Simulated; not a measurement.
# InSe: response to strain, part 2 of 2

InSe is deformed so: zz strain of -2 %. What stress and forces result, by LAPW, PAW and all-electron datasets made for the crystal?

DFT PBEsol; a database cell (COD). «Crystal datasets» are all-electron PAW datasets made for this crystal.

## (5) All-electron PAW on datasets made for the crystal

A COD entry behind a cell of this session may itself be a prediction, so a difference from it is no test against experiment.

Contents of input.yaml:

```yaml
crystal:
  lattice:
    - [1.9999996503, 1.1547003365, 8.1503366]
    - [-1.9999996503, 1.1547003365, 8.1503366]
    - [0.0, -2.309400673, 8.1503366]
  atoms:
    - { symbol: In, position: [0.0, 0.0, 0.0] }
    - { symbol: In, position: [0.1122, 0.1122, 0.1122] }
    - { symbol: Se, position: [0.6155, 0.6155, 0.6155] }
    - { symbol: Se, position: [0.83, 0.83, 0.83] }
kpoints:
  mp_grid: { grid: [7, 7, 7] }
scf:
  occupations: { method: fermi_dirac, width: 0.01 }
hamiltonian:
  xc: pbesol
  pseudopotentials: { kind: all_electron, datasets: crystal }
output:
  forces: true
  stress: true
  eigenvalues: true
  efg: { contact_densities: true }
```

Command:

```
$ dft run input.yaml --threads 1 --pin off --max-ram 6144MiB --backend cpu --events-out ev --progress --plain --runs-dir out
```

The log of the run:

```text
basis.fft_grid_basis auto: the FFT boxes are laid along the combinations [[1, 0, -1], [0, 1, -1], [0, 0, 1]] of the cell's own vectors, 4.000, 4.000 and 8.471 Å long. The dense box has 24×24×45 points. Along the cell's own vectors, as sized, it would have 45×45×45, 3.52 times as many. Of the 6 symmetry operations that the crystal satisfies within crystal.symmetry.tolerance (time reversal apart; of a slab, those that keep its plane) the dense box along the cell's own vectors carries 6, and the one as laid loses 4 of those. basis.fft_grid_basis: typed keeps the cell's own vectors: state it where this run's energies or levels are differenced outside the engine with another run's, or held beside a run that keeps those vectors.
hamiltonian.pseudopotentials.datasets: crystal makes datasets for this crystal and solves the spheres of its atoms anew in each pass: cutoff 240.0 eV, the density's 960.0 eV; for an error of 0.50 meV an atom under PBE, 2.0 meV for the cell; an energy difference from a run of another recipe may be off by several times the error for the cell, under r2SCAN by more, where some 0.1 meV an atom stays at smaller errors; Se in spheres of 1.254 Å, 6 of its electrons in bands, 10 on its site; In in spheres of 1.371 Å, 13 of its electrons in bands, 8 on its site; only band paths and densities of states list, in semicore columns, the levels of the semicore shells that are solved separately: 3d of Se, 4s of In, 4p of In
In: output.efg is read without spin–orbit coupling, which moves field gradients at and beside such atoms by some per cent and up to a factor of two; PAW files take it under magnetization.noncollinear and magnetization.spin_orbit
Engine: dft
Pseudopotentials: kind: all_electron
Pseudopotential: In, paw, valence charge 21, recommended cutoff 240 eV (normal), Koelling and Harmon's equation, gaussian nucleus
Pseudopotential: Se, paw, valence charge 16, recommended cutoff 240 eV (normal), Koelling and Harmon's equation, gaussian nucleus
Functional definition: PBEsol
  exchange = pbesol_x
  correlation = pbesol_c
Crystal: 4 atoms, lattice volume = 112.934 Å³
Basis set: ecut = 240 eV, 939 PW (Γ), FFT grids on a1−a3, a2−a3, a3, exchange–correlation on 48×48×90 points (8 copies of the dense FFT grid, shifted against one another)
Bands: 23, of which v1, the nominal top of the filled ones, is band 19 counted from 1 (18 counted from 0)
Symmetry: 6 space group operations
Space group: R3m (ITA 160), of the structure as read, at distance tolerance 4.8e-5 Å
k-points: 44 of 343 (time reversal used)
Non-local potential: In, projectors of the file, l = 0: 1, l = 1: 1, l = 2: 2
Non-local potential: Se, projectors of the file, l = 0: 1, l = 1: 1
PAW form: soft (Blöchl's): semilocal exchange-correlation on the pseudo side does not see the compensation charge
PAW one-centre angular grid: In, 590 points (default); XC on its mesh's 1867 points in the sphere
PAW one-centre angular grid: Se, 110 points (default); XC on its mesh's 1873 points in the sphere
Initial density: superposition of atomic densities (neutral atoms: chi_scale 0, normalization atom)
Initial wavefunctions: pseudopotential atomic-orbital guess
Functional: x = pbesol(κ = 0.804, μ = 0.12345679012345678), c = pbesol(β = 0.046)
iter 1 solved again at ethr=4.45e-3 eV; its pass at ethr=1.00e-1 eV (dr2=1.69e0 eV) is discarded
SCF iter   1: F=—  HF=-452111.037014 eV  |F-HF|=—  |Δ(HF+E_count)|=         —  Δρ=2.78e-2  dr2=1.65e0  ethr=4.45e-3  ⟨swp⟩=3.7  Hψ=5113  notcnv=0
preconditioner: auto → Resta (q_TF=auto, 2.275 Å⁻¹)  ε∞=3.8  [insulator: Δε(μ)=0.773 eV  Ē_g=12.872 eV  σ=0.010 eV  W_gap=1.00  n_scr=28 (ndim 8)  ℏωp=21.5 eV  f_vac=0.002  D(μ)=0.00/eV (n_scr^D=0)  ε∞_Penn≈3.8]
SCF iter   2: F=—  HF=-452110.701967 eV  |F-HF|=—  |Δ(HF+E_count)|=   3.35e-1  Δρ=1.37e-2  dr2=2.50e-1  ethr=4.34e-3  ⟨swp⟩=3.0  Hψ=2344  notcnv=0  defer=1
SCF iter   3: F=—  HF=-452110.652865 eV  |F-HF|=—  |Δ(HF+E_count)|=   4.91e-2  Δρ=4.89e-3  dr2=3.22e-2  ethr=6.58e-4  ⟨swp⟩=3.0  Hψ=2436  notcnv=0  defer=6
iter 4 solved again at ethr=5.72e-6 eV; its pass at ethr=8.49e-5 eV (dr2=2.17e-3 eV) is discarded
SCF iter   4: F=—  HF=-452110.653472 eV  |F-HF|=—  |Δ(HF+E_count)|=   6.07e-4  Δρ=1.29e-3  dr2=2.22e-3  ethr=5.72e-6  ⟨swp⟩=2.3  Hψ=4933  notcnv=0  defer=11
SCF iter   5: F=—  HF=-452110.653925 eV  |F-HF|=—  |Δ(HF+E_count)|=   4.53e-4  Δρ=5.39e-4  dr2=4.30e-4  ethr=5.72e-6  ⟨swp⟩=3.3  Hψ=2162  notcnv=0  defer=12
SCF iter   6: F=—  HF=-452110.654279 eV  |F-HF|=—  |Δ(HF+E_count)|=   3.54e-4  Δρ=1.98e-4  dr2=6.52e-5  ethr=1.13e-6  ⟨swp⟩=3.1  Hψ=2533  notcnv=0  defer=6
SCF iter   7: F=—  HF=-452110.654276 eV  |F-HF|=—  |Δ(HF+E_count)|=   2.67e-6  Δρ=6.48e-5  dr2=5.26e-6  ethr=1.72e-7  ⟨swp⟩=3.1  Hψ=2728  notcnv=0  defer=4
SCF iter   8: F=—  HF=-452110.654275 eV  |F-HF|=—  |Δ(HF+E_count)|=   9.52e-7  Δρ=2.48e-5  dr2=1.29e-6  ethr=1.38e-8  ⟨swp⟩=3.1  Hψ=2610  notcnv=0  defer=5
SCF iter   9: F=—  HF=-452110.654277 eV  |F-HF|=—  |Δ(HF+E_count)|=   1.90e-6  Δρ=9.56e-6  dr2=1.43e-7  ethr=3.39e-9  ⟨swp⟩=3.1  Hψ=2463  notcnv=0  defer=3
SCF iter  10: F=-452110.654277 eV  HF=-452110.654277 eV  |F-HF|=5.06e-9  |Δ(HF+E_count)|=   1.12e-7  Δρ=2.05e-6  dr2=6.21e-9  ethr=3.77e-10  ⟨swp⟩=3.0  Hψ=2149  notcnv=0  defer=2
SCF 1 converged in 10 iterations: F = -452110.654274 eV  dr2 = 6.21e-9
  Residual-converged pass: ⟨swp⟩=3.2  Hψ=2566  notcnv=0  max |occ|·‖R‖ = 6.6e-6 eV (tolerance 6.7e-6 eV)  dr2=6.51e-9  dr2_onsite=2.27e-9  max |Δocc| = 6.5e-20
SCF converged after 10 iterations
Free energy (F): -452110.654274 eV
Harris-Foulkes:  -452110.654274 eV  (|F-HF|=5.06e-9)
Internal energy: -452110.654274 eV  (E = F + TS)
E sigma→0 (E₀):  -452110.654274 eV
Past the cutoff: the bands carry plane waves up to 1.75 times it, of which those up to 1.5 times it add -0.000328 eV an atom, each by itself; the spheres take 0.000509 eV an atom off the energy for waves past 1.75 times it
By the cutoff:   a pressure is off by up to 0.008 GPa (1.2 times the spheres' own share and the shells' term, over an atom's volume, and 0.004 GPa: a bound that held against runs at twice the plane waves)
Past the cutoffs: a stress includes 0.0030 GPa for waves and charges beyond them, in addition to the slope of what the spheres take
In the spheres:  the bands' charges fall short by 7.4e-7 e at most (sound up to 1e-3), those of shells solved beside the bands by 3.4e-8 e (sound up to 5e-4)
Fermi energy:    9.633263 eV
--- Per-component energies (eV) ---
  The terms above E_closure are by the made datasets' own strengths, without shells solved beside the bands.
--- Forces (eV/Å), atoms counted from 1 ---
  atom   1  In     0.00000000     0.00000000     0.03419303
  atom   2  In    -0.00000000     0.00000000    -0.03416984
  atom   3  Se     0.00000000    -0.00000000    -0.16556224
  atom   4  Se     0.00000000    -0.00000000     0.16554037
  max |Σ_I F_I| component: 1.32e-6 eV/Å
--- Stress (GPa, compression-positive) ---
        1.089927       0.000000       0.000000
        0.000000       1.089927       0.000000
        0.000000       0.000000       1.817169
  P = ⅓ Tr σ = 1.3323 GPa (13.323 kbar)
  It holds what live shells' own plane waves past their cutoff add
--- PAW observables at the nuclei: V_zz in 10²¹ V/m², potentials from the cell's mean, atoms counted from 1 ---
  atom   1  In V_zz =   -11.295456   η = 0.0000   by run symmetry: allowed
            electrostatic potential = -7934.249500 V   contact ρ = 1131295.826835 e/Å³
  atom   2  In V_zz =   -11.311564   η = 0.0000   by run symmetry: allowed
            electrostatic potential = -7934.251188 V   contact ρ = 1131295.846811 e/Å³
  atom   3  Se V_zz =    -7.191215   η = 0.0000   by run symmetry: allowed
            electrostatic potential = -4708.511630 V   contact ρ = 262471.525335 e/Å³
  atom   4  Se V_zz =    -7.705889   η = 0.0000   by run symmetry: allowed
            electrostatic potential = -4708.509293 V   contact ρ = 262471.284643 e/Å³
--- Band table (eV; the first three rows and the last of 44) ---
  k-point 0: bands = ["-5.4536", "-5.2301", "-5.2301", "-5.1267", "-5.1267", "-5.1198", "-5.1198", "-4.9308", "-4.9238", "-4.9238", "-4.3226", "-3.7823", "2.8895", "6.0569", "7.7755", "7.9848", "7.9848", "8.1305", "8.1305", "11.1375"]
  k-point 1: bands = ["-5.4567", "-5.3137", "-5.2281", "-5.2212", "-5.1268", "-5.1118", "-5.1077", "-4.9656", "-4.9255", "-4.8496", "-4.0805", "-3.5947", "3.0430", "5.5842", "6.7741", "7.6453", "7.7242", "7.9188", "8.3039", "11.5069"]
  k-point 2: bands = ["-5.5123", "-5.3838", "-5.3645", "-5.2275", "-5.1410", "-5.0784", "-5.0760", "-4.9824", "-4.9290", "-4.7871", "-3.5497", "-3.1665", "3.2335", "4.5652", "5.5006", "7.2611", "7.3862", "7.4667", "8.3123", "11.0436"]
  k-point 43: bands = ["-5.4548", "-5.3002", "-5.2401", "-5.2284", "-5.1268", "-5.1116", "-5.1077", "-4.9720", "-4.9253", "-4.8498", "-3.9243", "-3.7633", "3.3580", "5.0910", "6.8866", "7.1027", "7.6382", "8.0188", "9.3004", "10.8811"]
```

It took 36 s on 1 thread of Intel Xeon Platinum 8488C (Sapphire Rapids), shared host; peak memory 0.87 GiB.

Read from it: pressure 1.33 GPa; gap on the k mesh 0.65 eV (an odd mesh misses the zone boundary); largest force 0.166 eV/Å; Vzz In1 -11.30 (η = 0.00), In2 -11.31 (η = 0.00), Se3 -7.19 (η = 0.00), Se4 -7.71 (η = 0.00) (10²¹ V/m²).

## (6) Side by side

Stress (GPa, compression positive):

| method | xx | yy | zz | yz | xz | xy |
| --- | --- | --- | --- | --- | --- | --- |
| LAPW | 1.09 | 1.09 | 1.82 | 0.00 | 0.00 | 0.00 |
| PAW | 1.08 | 1.08 | 1.81 | 0.00 | 0.00 | 0.00 |
| crystal datasets | 1.09 | 1.09 | 1.82 | 0.00 | 0.00 | 0.00 |

Forces (eV/Å):

| atom | LAPW x | LAPW y | LAPW z | PAW x | PAW y | PAW z | crystal datasets x | crystal datasets y | crystal datasets z |
| --- | --- | --- | --- | --- | --- | --- | --- | --- | --- |
| In1 | 0.000 | 0.000 | 0.034 | 0.000 | 0.000 | 0.034 | 0.000 | 0.000 | 0.034 |
| In2 | 0.000 | 0.000 | -0.034 | 0.000 | 0.000 | -0.033 | 0.000 | 0.000 | -0.034 |
| Se3 | 0.000 | 0.000 | -0.165 | 0.000 | 0.000 | -0.164 | 0.000 | 0.000 | -0.166 |
| Se4 | 0.000 | 0.000 | 0.165 | 0.000 | 0.000 | 0.164 | 0.000 | 0.000 | 0.166 |

| method | pressure (GPa) | gap on the k mesh (eV) | largest force (eV/Å) | Vzz In1 (10²¹ V/m²) | Vzz In2 (10²¹ V/m²) | Vzz Se3 (10²¹ V/m²) | SCF cycles, all passes |
| --- | --- | --- | --- | --- | --- | --- | --- |
| LAPW | 1.33 | 0.65 | 0.165 | – | – | – | 10 |
| PAW | 1.32 | 0.65 | 0.164 | -11.28 | -11.30 | -7.08 | 7 |
| crystal datasets | 1.33 | 0.65 | 0.166 | -11.30 | -11.31 | -7.19 | 10 |

## (7) Summary of results

What follows sums up all 2 parts.

```
                                 quantity                                           value
                                 pressure  LAPW 1.33, PAW 1.32, crystal datasets 1.33 GPa
largest shear or deviatoric stress (LAPW)                                        0.48 GPa
```

**Reading.** The largest part of the stress beyond the pressure is 0.48 GPa in size, in the zz component; the atoms are carried along and not relaxed. No run of the undeformed cell stands beside it, so the pressure holds what the given cell had before the change. PAW: stress within 0.01 GPa of LAPW, forces within 1 meV/Å. Crystal datasets: stress within 0.01 GPa of LAPW, forces within 1 meV/Å.
